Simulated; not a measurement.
# Tl3S: single points about a listed cell

Aim: see how energy, forces, stress and gap of Tl3S answer to further strains and shifts, other functionals. Nothing is relaxed unless a step says so.

Method: DFT PBE, scalar-relativistic, plane waves, PAW.

## 1. The structure to begin with

Symmetry: I4/mmm, No. 139, tetragonal system. The conventional cell has a = 4.702 Å, b = 4.702 Å, c = 10.286 Å, α = 90.00°, β = 90.00°, γ = 90.00°. Tl (site symmetry -4m2) has 8 Tl at 3.32 to 3.48 Å and 4 S at 3.48 Å as nearest neighbours. Tl (site symmetry 4/mmm) is surrounded by 4 S at 3.32 Å and 8 Tl at 3.48 Å. Around S (site symmetry 4/mmm) lie 12 Tl at 3.32 to 3.48 Å.

Structure file:

```cif
data_structure
_symmetry_space_group_name_H-M 'P 1'
_symmetry_Int_Tables_number 1
_cell_length_a 6.1239
_cell_length_b 6.1239
_cell_length_c 6.1239
_cell_angle_alpha 134.849
_cell_angle_beta 134.849
_cell_angle_gamma 65.765
_cell_volume 113.70
loop_
_atom_site_label
_atom_site_type_symbol
_atom_site_fract_x
_atom_site_fract_y
_atom_site_fract_z
_atom_site_occupancy
Tl1 Tl 0.75000 0.25000 0.50000 1
Tl2 Tl 0.25000 0.75000 0.50000 1
Tl3 Tl 0.50000 0.50000 0.00000 1
S1 S 0.00000 0.00000 0.00000 1
```

The structure comes from the Materials Project (structure only).

## 2. A change within a subgroup

What differs from the listed cell: strain xx, yy, zz, yz, xz, xy = +4.1, -1.2, -2.7, +0.0, +0.0, +0.1 %; atoms moved by 0.25 Å root mean square, at most 0.33 Å.

File input.yaml:

```yaml
crystal:
  lattice:
    - [-2.4434336501, 2.3195375311, 5.0053853573]
    - [2.4434336501, -2.3195375311, 5.0053853573]
    - [2.4493110751, 2.3254149561, -5.0053853573]
  atoms:
    - { symbol: Tl, position: [0.7463714454, 0.2722637774, 0.5300193652] }
    - { symbol: Tl, position: [0.2577555878, 0.7836479198, 0.5300193652] }
    - { symbol: Tl, position: [0.5602230781, 0.4651329458, 0.0253560239] }
    - { symbol: S, position: [-0.0643501113, -0.021044643, -0.0853947543] }
basis:
  ecutwfc: 420
kpoints:
  mp_grid: { grid: [12, 12, 12] }
hamiltonian:
  xc: pbe
scf:
  occupations: { method: gaussian, width: 0.1 }
output:
  forces: true
  stress: true
  eigenvalues: true
```

Output, cut to the lines that bear on the results:

```text
Warning: RAYON_NUM_THREADS=1 ignored (pool sized by the plan → 1); use --threads N
[...]
Pseudopotentials: kind: paw
Pseudopotential: Tl, paw, valence charge 13, recommended cutoff 420 eV (normal), Tl.paw
Pseudopotential: S, paw, valence charge 6, recommended cutoff 420 eV (normal), S.paw
Functional definition: PBE
[...]
Crystal: 4 atoms, lattice volume = 113.755 Å³
Basis set: ecut = 420 eV, 2195 PW (Γ), exchange–correlation on 90×90×90 points (8 copies of the dense FFT grid, shifted against one another)
Bands: 27, of which v1, the nominal top of the filled ones, is band 23 counted from 1 (22 counted from 0)
Symmetry: 2 space group operations
Space group: Cm (ITA 8), of the structure as read, at distance tolerance 4.8e-5 Å
k-points: 476 of 1728 (time reversal used)
[...]
SCF iter   1: F=—  HF=-35234.889747 eV  |F-HF|=—  |Δ(HF+E_count)|=         —  Δρ=1.65e-3  dr2=8.31e-3  ethr=1.77e-3  ⟨swp⟩=6.0  Hψ=54835  notcnv=0
[...]
SCF iter   7: F=-35234.884223 eV  HF=-35234.884223 eV  |F-HF|=1.01e-8  |Δ(HF+E_count)|=   2.07e-7  Δρ=4.06e-6  dr2=3.02e-8  ethr=2.22e-10  ⟨swp⟩=5.5  Hψ=57836  notcnv=0
[...]
SCF converged after 7 iterations
Free energy (F): -35234.884223 eV
[...]
E sigma→0 (E₀):  -35234.880658 eV
Entropy (-TS):   -0.007130 eV (-1.782 meV/atom)
Fermi energy:    8.547409 eV
[...]
--- Forces (eV/Å), atoms counted from 1 ---
  atom   1  Tl    -0.09430336     0.11249877    -0.05260096
  atom   2  Tl    -0.09430336     0.11249877     0.05260096
  atom   3  Tl     0.29545770    -0.34209601     0.00000000
  atom   4  S     -0.10686402     0.11712136     0.00000000
[...]
--- Stress (GPa, compression-positive) ---
        1.090544       0.020178       0.000000
        0.020178       0.741473      -0.000000
        0.000000      -0.000000       1.752558
  P = ⅓ Tr σ = 1.1949 GPa (11.949 kbar)
--- Band table (eV; the first three rows and the last of 476) ---
  k-point 0: bands = ["-3.7622", "-3.3743", "-3.1862", "-3.1619", "-3.0793", "-3.0759", "-2.9476", "-2.9366", "-2.7859", "-2.7494", "-2.7080", "-2.6914", "-2.6467", "-2.6451", "-2.5378", "-2.5008", "0.7381", "4.7983", "5.1236", "5.7138", "6.2398", "6.9127", "8.3404", "9.2901", "9.7622", [...]
[...]
```

Run time: 29 s. Hardware: 1 thread of an x86-64 CPU, shared host; peak memory 1.3 GiB.

Sizes of the forces (eV/Å): Tl1 0.16, Tl2 0.16, Tl3 0.45, S4 0.16.

## 3. A distortion that keeps the symmetry

Against the listed cell: strain xx, yy, zz, yz, xz, xy = -2.0, -2.0, -0.5, +0.0, +0.0, +0.0 %.

File input.yaml:

```yaml
crystal:
  lattice:
    - [-2.3030337217, 2.3030337217, 5.1150813026]
    - [2.3030337217, -2.3030337217, 5.1150813026]
    - [2.3030337217, 2.3030337217, -5.1150813026]
  atoms:
    - { symbol: Tl, position: [0.75, 0.25, 0.5] }
    - { symbol: Tl, position: [0.25, 0.75, 0.5] }
    - { symbol: Tl, position: [0.5, 0.5, 0.0] }
    - { symbol: S, position: [0.0, 0.0, 0.0] }
basis:
  ecutwfc: 420
kpoints:
  mp_grid: { grid: [12, 12, 12] }
hamiltonian:
  xc: pbe
scf:
  occupations: { method: gaussian, width: 0.1 }
output:
  forces: true
  stress: true
  eigenvalues: true
```

Output, cut to the lines that bear on the results:

```text
Warning: RAYON_NUM_THREADS=1 ignored (pool sized by the plan → 1); use --threads N
[...]
Pseudopotentials: kind: paw
Pseudopotential: Tl, paw, valence charge 13, recommended cutoff 420 eV (normal), Tl.paw
Pseudopotential: S, paw, valence charge 6, recommended cutoff 420 eV (normal), S.paw
Functional definition: PBE
[...]
Crystal: 4 atoms, lattice volume = 108.521 Å³
Basis set: ecut = 420 eV, 2097 PW (Γ), exchange–correlation on 90×90×90 points (8 copies of the dense FFT grid, shifted against one another)
Bands: 27, of which v1, the nominal top of the filled ones, is band 23 counted from 1 (22 counted from 0)
Symmetry: 16 space group operations
Space group: I4/mmm (ITA 139), of the structure as read, at distance tolerance 4.8e-5 Å
k-points: 163 of 1728
[...]
SCF iter   1: F=—  HF=-35234.921205 eV  |F-HF|=—  |Δ(HF+E_count)|=         —  Δρ=1.67e-3  dr2=9.26e-3  ethr=1.77e-3  ⟨swp⟩=6.2  Hψ=19602  notcnv=0
[...]
SCF iter   7: F=-35234.916468 eV  HF=-35234.916468 eV  |F-HF|=4.58e-10  |Δ(HF+E_count)|=   1.01e-7  Δρ=2.50e-6  dr2=1.15e-8  ethr=2.22e-10  ⟨swp⟩=5.7  Hψ=17226  notcnv=0
[...]
SCF converged after 7 iterations
Free energy (F): -35234.916468 eV
[...]
E sigma→0 (E₀):  -35234.913976 eV
Entropy (-TS):   -0.004983 eV (-1.246 meV/atom)
Fermi energy:    9.153714 eV
[...]
--- Forces (eV/Å), atoms counted from 1 ---
  atom   1  Tl     0.00000000     0.00000000     0.00000000
  atom   2  Tl     0.00000000     0.00000000     0.00000000
  atom   3  Tl    -0.00000000     0.00000000     0.00000000
  atom   4  S     -0.00000000     0.00000000    -0.00000000
[...]
--- Stress (GPa, compression-positive) ---
        1.925998       0.000000       0.000000
        0.000000       1.925998       0.000000
        0.000000       0.000000       1.352328
  P = ⅓ Tr σ = 1.7348 GPa (17.348 kbar)
--- Band table (eV; the first three rows and the last of 163) ---
[... band rows left out ...]
[...]
```

Run time: 6 s. Hardware: 1 thread of an x86-64 CPU, shared host; peak memory 0.69 GiB.

## 4. Functional and cell changed: PBEsol

What differs from the listed cell: strain xx, yy, zz, yz, xz, xy = -2.2, -2.2, -2.2, +0.0, +0.0, +0.0 %.

input.yaml: that of step 3 with these lines changed.

```diff
@@ -2,5 +2,5 @@
   lattice:
-    - [-2.3030337217, 2.3030337217, 5.1150813026]
-    - [2.3030337217, -2.3030337217, 5.1150813026]
-    - [2.3030337217, 2.3030337217, -5.1150813026]
+    - [-2.2993191891, 2.2993191891, 5.029813662]
+    - [2.2993191891, -2.2993191891, 5.029813662]
+    - [2.2993191891, 2.2993191891, -5.029813662]
   atoms:
@@ -15,3 +15,3 @@
 hamiltonian:
-  xc: pbe
+  xc: pbesol
 scf:
```

Output, cut to the lines that bear on the results:

```text
Warning: RAYON_NUM_THREADS=1 ignored (pool sized by the plan → 1); use --threads N
[...]
Pseudopotentials: kind: paw
Pseudopotential: Tl, paw, valence charge 13, recommended cutoff 420 eV (normal), Tl.paw
Pseudopotential: S, paw, valence charge 6, recommended cutoff 420 eV (normal), S.paw
Functional definition: PBEsol
[...]
Crystal: 4 atoms, lattice volume = 106.368 Å³
Basis set: ecut = 420 eV, 2073 PW (Γ), exchange–correlation on 90×90×90 points (8 copies of the dense FFT grid, shifted against one another)
Bands: 27, of which v1, the nominal top of the filled ones, is band 23 counted from 1 (22 counted from 0)
Symmetry: 16 space group operations
Space group: I4/mmm (ITA 139), of the structure as read, at distance tolerance 4.7e-5 Å
k-points: 163 of 1728
[...]
SCF iter   1: F=—  HF=-34772.382719 eV  |F-HF|=—  |Δ(HF+E_count)|=         —  Δρ=6.38e-3  dr2=1.12e-1  ethr=1.77e-3  ⟨swp⟩=6.1  Hψ=19846  notcnv=0
[...]
SCF iter   7: F=-34772.355764 eV  HF=-34772.355764 eV  |F-HF|=7.88e-9  |Δ(HF+E_count)|=   2.30e-8  Δρ=4.29e-6  dr2=2.72e-8  ethr=2.22e-10  ⟨swp⟩=5.8  Hψ=19993  notcnv=0
[...]
SCF converged after 7 iterations
Free energy (F): -34772.355764 eV
[...]
E sigma→0 (E₀):  -34772.352950 eV
Entropy (-TS):   -0.005627 eV (-1.407 meV/atom)
Fermi energy:    9.231846 eV
[...]
--- Forces (eV/Å), atoms counted from 1 ---
  atom   1  Tl     0.00000000     0.00000000    -0.00000000
  atom   2  Tl    -0.00000000     0.00000000     0.00000000
  atom   3  Tl     0.00000000     0.00000000    -0.00000000
  atom   4  S      0.00000000     0.00000000     0.00000000
[...]
--- Stress (GPa, compression-positive) ---
       -0.732280       0.000000       0.000000
        0.000000      -0.732280      -0.000000
        0.000000      -0.000000      -0.798490
  P = ⅓ Tr σ = -0.7543 GPa (-7.543 kbar)
--- Band table (eV; the first three rows and the last of 163) ---
[... band rows left out ...]
[...]
```

Wall time 5.8 s (1 thread of an x86-64 CPU, shared host); peak memory 0.69 GiB.

## 5. A change within the space group

What differs from the listed cell: strain xx, yy, zz, yz, xz, xy = +7.6, +7.6, -1.4, +0.0, +0.0, +0.0 %.

input.yaml: that of step 4 with these lines changed.

```diff
@@ -2,5 +2,5 @@
   lattice:
-    - [-2.2993191891, 2.2993191891, 5.029813662]
-    - [2.2993191891, -2.2993191891, 5.029813662]
-    - [2.2993191891, 2.2993191891, -5.029813662]
+    - [-2.5287503514, 2.5287503514, 5.0688475216]
+    - [2.5287503514, -2.5287503514, 5.0688475216]
+    - [2.5287503514, 2.5287503514, -5.0688475216]
   atoms:
@@ -15,3 +15,3 @@
 hamiltonian:
-  xc: pbesol
+  xc: pbe
 scf:
```

Output, cut to the lines that bear on the results:

```text
Warning: RAYON_NUM_THREADS=1 ignored (pool sized by the plan → 1); use --threads N
[...]
Pseudopotentials: kind: paw
Pseudopotential: Tl, paw, valence charge 13, recommended cutoff 420 eV (normal), Tl.paw
Pseudopotential: S, paw, valence charge 6, recommended cutoff 420 eV (normal), S.paw
Functional definition: PBE
[...]
Crystal: 4 atoms, lattice volume = 129.653 Å³
Basis set: ecut = 420 eV, 2541 PW (Γ), exchange–correlation on 90×90×90 points (8 copies of the dense FFT grid, shifted against one another)
Bands: 27, of which v1, the nominal top of the filled ones, is band 23 counted from 1 (22 counted from 0)
Symmetry: 16 space group operations
Space group: I4/mmm (ITA 139), of the structure as read, at distance tolerance 5.1e-5 Å
k-points: 163 of 1728
[...]
SCF iter   1: F=—  HF=-35234.764172 eV  |F-HF|=—  |Δ(HF+E_count)|=         —  Δρ=2.10e-3  dr2=1.97e-2  ethr=1.77e-3  ⟨swp⟩=5.8  Hψ=18067  notcnv=0
[...]
SCF iter   7: F=-35234.757032 eV  HF=-35234.757032 eV  |F-HF|=5.26e-9  |Δ(HF+E_count)|=   1.02e-7  Δρ=3.72e-6  dr2=4.26e-8  ethr=2.22e-10  ⟨swp⟩=5.5  Hψ=17945  notcnv=0
[...]
SCF converged after 7 iterations
Free energy (F): -35234.757032 eV
[...]
E sigma→0 (E₀):  -35234.752496 eV
Entropy (-TS):   -0.009071 eV (-2.268 meV/atom)
Fermi energy:    7.007377 eV
[...]
--- Forces (eV/Å), atoms counted from 1 ---
  atom   1  Tl     0.00000000    -0.00000000     0.00000000
  atom   2  Tl     0.00000000    -0.00000000     0.00000000
  atom   3  Tl     0.00000000     0.00000000    -0.00000000
  atom   4  S      0.00000000     0.00000000     0.00000000
[...]
--- Stress (GPa, compression-positive) ---
       -3.233589       0.000000      -0.000000
        0.000000      -3.233589      -0.000000
       -0.000000       0.000000      -2.106450
  P = ⅓ Tr σ = -2.8579 GPa (-28.579 kbar)
--- Band table (eV; the first three rows and the last of 163) ---
[... band rows left out ...]
[...]
```

Wall time 6.5 s (1 thread of an x86-64 CPU, shared host); peak memory 0.74 GiB.

## 6. Results

```
step                                  case  energy (meV/atom)  pressure (GPa)  largest force (eV/Å)  gap on the mesh (eV)
   2            a change within a subgroup               +0.0             1.2                  0.45                  0.00
   3  a distortion that keeps the symmetry               -8.3             1.7                  0.00                  0.00
   4   functional and cell changed: PBEsol                n/a            -0.8                  0.00                  0.00
   5       a change within the space group              +32.0            -2.9                  0.00                  0.00
```

Energies are counted from step 2, with the smearing taken to zero. Other atoms or functionals have another zero of energy (n/a). A gap of 0.00 means none on the mesh at this level.

**Reading.** Among the distorted cells of the listed formula and level the largest force, 0.45 eV/Å, acts on Tl3 in step 2. The distorted cells of the listed formula and level show no gap on the mesh. Spin-orbit coupling is left out for Tl. The final runs have no spin polarisation, so no magnetic state was tried and one may lie lower.
